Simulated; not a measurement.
**C₃H₁₀O₄Ti: single points with varied inputs**

How do the results and run time of C₃H₁₀O₄Ti respond when the settings are drawn wide?

The runs use an electronic-structure code, Gaussian basis; the settings change from run to run.

**1. The relaxed structure**

An earlier PBE0-D4 in a triple-zeta def2 set relaxation fixed the geometry.

18 atoms, charge 0, spin multiplicity 1.

Atoms are counted from 1 here; the program's logs count them from 0.

Bond lengths: C1–C2 1.516 Å, C1–H9 1.093 Å, C1–H10 1.092 Å, C1–H11 1.093 Å, C2–C3 1.516 Å, C2–O4 1.408 Å, C2–H12 1.098 Å, C3–H13 1.093 Å, C3–H14 1.093 Å, C3–H15 1.091 Å, O4–Ti5 1.776 Å, Ti5–O6 1.809 Å, Ti5–O7 1.806 Å, Ti5–O8 1.809 Å, O6–H16 0.958 Å, O7–H17 0.957 Å, O8–H18 0.958 Å. Angles: C2–C1–H9 110.1°, C2–C1–H10 110.6°, C2–C1–H11 110.7°, H9–C1–H10 108.6°, H9–C1–H11 108.5°, H10–C1–H11 108.3°, C1–C2–C3 112.4°, C1–C2–O4 110.1°, C1–C2–H12 109.1°, C3–C2–O4 109.7°, C3–C2–H12 108.9°, O4–C2–H12 106.4°, C2–C3–H13 110.0°, C2–C3–H14 110.7°, C2–C3–H15 110.5°, H13–C3–H14 108.4°, H13–C3–H15 108.7°, H14–C3–H15 108.6° and more.

**2. CCSD(T)/def2-TZVP**

Options: atoms shaken by 0.08 Å, correlated electrons set to outside_noble_gas, the search for lower states set to off.

The input, in.yaml:

```yaml
crystal:
  periodic: [false, false, false]
  atoms:
    - {symbol: C, position_ang: [-0.813227, -1.559291, -0.826996]}
    - {symbol: C, position_ang: [-0.180542, -1.272249, 0.239193]}
    - {symbol: C, position_ang: [1.326336, -1.722233, 0.339256]}
    - {symbol: O, position_ang: [-0.539463, 0.071000, 0.779672]}
    - {symbol: Ti, position_ang: [-0.255454, 1.793343, 0.328039]}
    - {symbol: O, position_ang: [0.715875, 1.803203, -1.236457]}
    - {symbol: O, position_ang: [-2.044458, 2.515100, 0.162936]}
    - {symbol: O, position_ang: [0.666567, 2.557213, 1.626528]}
    - {symbol: H, position_ang: [-0.502798, -0.919379, -1.755809]}
    - {symbol: H, position_ang: [-2.019702, -1.505347, -1.007484]}
    - {symbol: H, position_ang: [-0.667113, -2.601021, -1.211994]}
    - {symbol: H, position_ang: [-0.555749, -1.877553, 1.102819]}
    - {symbol: H, position_ang: [1.800777, -0.938651, -0.700793]}
    - {symbol: H, position_ang: [1.366677, -2.822659, -0.032383]}
    - {symbol: H, position_ang: [1.763763, -1.385957, 1.145076]}
    - {symbol: H, position_ang: [1.461157, 2.241236, -1.398642]}
    - {symbol: H, position_ang: [-2.616371, 2.188002, 0.206105]}
    - {symbol: H, position_ang: [0.596188, 3.397512, 1.868687]}
basis:
  gaussian: {orbitals: def2-TZVP}
hamiltonian: {xc: {name: HF}}
correlation: {method: ccsd_t, electrons: outside_noble_gas}
scf: {lower_state_search: off}
```

Launch:

```
> dft run in.yaml --threads 4 --pin off --events-out ev --progress --plain --max-ram 66560MiB --backend cuda --devices 0, --max-vram 37GiB
```

Log, cut to the lines that bear on the results:

```text
Functional definition: HF
  name "HF"
  cite "Fock, Z. Phys. 61, 126 (1930) doi:10.1007/BF01340294"
  parent pbe
[...]
2330 factors; integrals over basis functions are off by at most 1.3e-3 eV
[...]
mean field -34485.59654175 eV, -1267.3222977323 hartree, gradient 4.5e-6 eV, S^2 0.000000; 0 other end points of the search recorded, 0 dependent functions left out
16 core orbitals not correlated: weight in the atoms' cores, before any rotation towards them, 0.989 or more for the frozen orbitals, at most 0.006 for the correlated occupied ones
reference -34485.59654175 eV, -1267.3222977323 hartree; 25, 25 occupied and 281, 281 virtual orbitals, 2330 factors
second order -44.19594576 eV of doubles, -0.00000000 eV of singles
cycle   1  -43.13103646 eV  change     1.1e0 eV  update   2.4e-1
[...]
cycle  13  -44.83068753 eV  change   -4.2e-5 eV  update   9.5e-6
perturbative correction -2.09331215 eV, -0.0769278027 hartree
Total energy: -34532.52054142 eV, -1269.0467229142 hartree
Checks for a lower state left out: stability, starts, cluster_reference, orbital_swaps, neighbouring_geometries, increment
```

Wall time 10 s (1 × H100 (card shared with other runs) with 4 threads of AMD EPYC 7R13, shared host); peak host memory 0.87 GiB.

T1 0.020.

**3. r2SCAN50/def2-TZVPD**

The input, in.yaml:

```yaml
crystal:
  periodic: [false, false, false]
  atoms:
    - {symbol: C, position_ang: [-0.883921, -1.567799, -0.969153]}
    - {symbol: C, position_ang: [-0.172315, -1.316901, 0.346263]}
    - {symbol: C, position_ang: [1.313584, -1.606235, 0.262974]}
    - {symbol: O, position_ang: [-0.374741, 0.013982, 0.759785]}
    - {symbol: Ti, position_ang: [-0.208565, 1.725273, 0.312884]}
    - {symbol: O, position_ang: [0.686048, 1.857822, -1.253773]}
    - {symbol: O, position_ang: [-1.833867, 2.485805, 0.111797]}
    - {symbol: O, position_ang: [0.726080, 2.567696, 1.612555]}
    - {symbol: H, position_ang: [-0.459835, -0.934605, -1.753279]}
    - {symbol: H, position_ang: [-1.948665, -1.343457, -0.879147]}
    - {symbol: H, position_ang: [-0.777255, -2.612111, -1.271949]}
    - {symbol: H, position_ang: [-0.616634, -1.954276, 1.122364]}
    - {symbol: H, position_ang: [1.772374, -0.986558, -0.512323]}
    - {symbol: H, position_ang: [1.488591, -2.655531, 0.014018]}
    - {symbol: H, position_ang: [1.799421, -1.389564, 1.215911]}
    - {symbol: H, position_ang: [1.589728, 2.137709, -1.403220]}
    - {symbol: H, position_ang: [-2.700818, 2.155646, 0.348684]}
    - {symbol: H, position_ang: [0.563092, 3.434301, 1.987207]}
basis:
  gaussian: {orbitals: def2-TZVPD}
hamiltonian: {xc: {name: r2SCAN50}}
```

Launched as before.

Log, cut to the lines that bear on the results:

```text
Functional definition: r2SCAN50
  name "r2SCAN50"
  cite "Bursch, Neugebauer, Ehlert & Grimme, J. Chem. Phys. 156, 134105 (2022) doi:10.1063/5.0086040"
  cite "Furness, Kaplan, Ning, Perdew & Sun, J. Phys. Chem. Lett. 11, 8208 (2020) doi:10.1021/acs.jpclett.0c02405"
  cite "Furness, Kaplan, Ning, Perdew & Sun, J. Phys. Chem. Lett. 11, 9248 (2020) doi:10.1021/acs.jpclett.0c03077"
  parent r2scan
[...]
2602 factors; their error is unknown
[...]
mean field -34577.00191090 eV, -1270.6813830920 hartree, gradient 2.9e-5 eV, S^2 0.000000; 0 other end points of the search recorded, 0 dependent functions left out
reference -34577.00192618 eV, -1270.6813836535 hartree; 41, 41 occupied and 368, 368 virtual orbitals, 2602 factors
Total energy: -34577.00192618 eV, -1270.6813836535 hartree
```

Run time: 5.5 s. Hardware: 1 × H100 (card shared with other runs) with 4 threads of AMD EPYC 7R13, shared host; peak host memory 0.97 GiB.

**4. PBE0/def2-TZVP**

Edit in.yaml of step 3 so:

```diff
@@ -22,3 +22,4 @@
 basis:
-  gaussian: {orbitals: def2-TZVPD}
-hamiltonian: {xc: {name: r2SCAN50}}
+  gaussian: {orbitals: def2-TZVP}
+hamiltonian: {xc: {name: PBE0}}
+output: {forces: true}
```

Launched as before.

Log, cut to the lines that bear on the results:

```text
Functional definition: PBE0
  name "PBE0"
  cite "Adamo & Barone, J. Chem. Phys. 110, 6158 (1999) doi:10.1063/1.478522"
  cite "Perdew, Burke & Ernzerhof, Phys. Rev. Lett. 77, 3865 (1996) doi:10.1103/PhysRevLett.77.3865"
  parent pbe
[...]
2050 factors; their error is unknown
[...]
mean field -34570.27140940 eV, -1270.4340417240 hartree, gradient 3.2e-5 eV, S^2 0.000000; 0 other end points of the search recorded, 0 dependent functions left out
[...]
reference -34570.27145513 eV, -1270.4340434044 hartree; 41, 41 occupied and 281, 281 virtual orbitals, 2050 factors
Total energy: -34570.27145513 eV, -1270.4340434044 hartree
Atom 0 at    -0.883921    -1.567799    -0.969153 Å, force    -0.007004    -0.011174    -0.008032 eV/Å
Atom 1 at    -0.172315    -1.316901     0.346263 Å, force    -0.000575    -0.018367     0.001786 eV/Å
[...]
Atom 8 at    -0.459835    -0.934605    -1.753279 Å, force    -0.002652    -0.004714    -0.002516 eV/Å
Atom 9 at    -1.948665    -1.343457    -0.879147 Å, force    -0.003242    -0.004302    -0.002291 eV/Å
Atom 10 at    -0.777255    -2.612111    -1.271949 Å, force    -0.001825    -0.003676    -0.002218 eV/Å
Atom 11 at    -0.616634    -1.954276     1.122364 Å, force    -0.000088    -0.001072     0.000745 eV/Å
Atom 12 at     1.772374    -0.986558    -0.512323 Å, force     0.004300    -0.005596     0.001366 eV/Å
Atom 13 at     1.488591    -2.655531     0.014018 Å, force     0.002568    -0.003146     0.000487 eV/Å
Atom 14 at     1.799421    -1.389564     1.215911 Å, force     0.003645    -0.003740     0.001770 eV/Å
Atom 15 at     1.589728     2.137709    -1.403220 Å, force     0.008442     0.004658    -0.001947 eV/Å
Atom 16 at    -2.700818     2.155646     0.348684 Å, force    -0.006077    -0.002185     0.002385 eV/Å
Atom 17 at     0.563092     3.434301     1.987207 Å, force    -0.000990     0.007470     0.003945 eV/Å
Dipole moment:    -0.007047    -0.155649     0.072108 e Å
```

It took 6.5 s on 1 × H100 (card shared with other runs) with 4 threads of AMD EPYC 7R13, shared host; peak host memory 0.93 GiB.

Largest force 0.033 eV/Å, dipole 0.82 D.

**5. CCSD(T)/cc-pVTZ-DK**

Set apart from the defaults: multiplicity 3, 4 DIIS vectors.

Edit in.yaml of step 4 so:

```diff
@@ -22,4 +22,5 @@
 basis:
-  gaussian: {orbitals: def2-TZVP}
-hamiltonian: {xc: {name: PBE0}}
-output: {forces: true}
+  gaussian: {orbitals: cc-pVTZ-DK}
+magnetization: {spin_polarized: true, initial_magnetization: 2}
+hamiltonian: {xc: {name: HF}}
+correlation: {method: ccsd_t, diis_vectors: 4}
```

The command is unchanged.

Log, cut to the lines that bear on the results:

```text
Functional definition: HF
  name "HF"
  cite "Fock, Z. Phys. 61, 126 (1930) doi:10.1007/BF01340294"
  parent pbe
[...]
2570 factors; integrals over basis functions are off by at most 1.0e-3 eV
[...]
mean field -34616.48761580 eV, -1272.1324559826 hartree, gradient 4.6e-6 eV, S^2 2.012705; 18 other end points of the search recorded, 0 dependent functions left out
determinant -34616.48761580 eV, -1272.1324559826 hartree, with singles and doubles -34668.58601043 eV, -1274.0470366716 hartree
determinant -34615.93707466 eV, -1272.1122239688 hartree, with singles and doubles -34667.97897976 eV, -1274.0247287060 hartree
determinant -34615.88623009 eV, -1272.1103554653 hartree, with singles and doubles -34667.91692351 eV, -1274.0224481808 hartree
determinant -34615.57397844 eV, -1272.0988804287 hartree, with singles and doubles -34667.63336142 eV, -1274.0120274664 hartree
[...]
determinant -34614.88285146 eV, -1272.0734819807 hartree, with singles and doubles -34667.73525432 eV, -1274.0157719614 hartree
determinant -34614.26767946 eV, -1272.0508748267 hartree, with singles and doubles -34667.36013158 eV, -1274.0019864549 hartree
determinant -34613.35430374 eV, -1272.0173088883 hartree, with singles and doubles -34666.52055638 eV, -1273.9711326356 hartree
12 core orbitals not correlated: weight in the atoms' cores, before any rotation towards them, 1.000 or more for the frozen orbitals, at most 0.000 for the correlated occupied ones
reference -34616.48761580 eV, -1272.1324559826 hartree; 30, 28 occupied and 376, 378 virtual orbitals, 2570 factors
second order -50.09475847 eV of doubles, -0.00000000 eV of singles
cycle   1  -51.68138240 eV  change    -3.9e0 eV  update   4.4e-2
[...]
cycle  39  -51.83905082 eV  change    1.4e-7 eV  update   7.2e-5
perturbative correction -2.09976912 eV, -0.0771650919 hartree
Total energy: -34670.42643574 eV, -1274.1146710543 hartree
Relativity: scalar
```

Run time: 8.3 min. Hardware: 1 × H100 (card shared with other runs) with 4 threads of AMD EPYC 7R13, shared host; peak host memory 5.6 GiB.

⟨S²⟩ 2.013, T1 0.029.

(Part 1 of 2 ends here.)
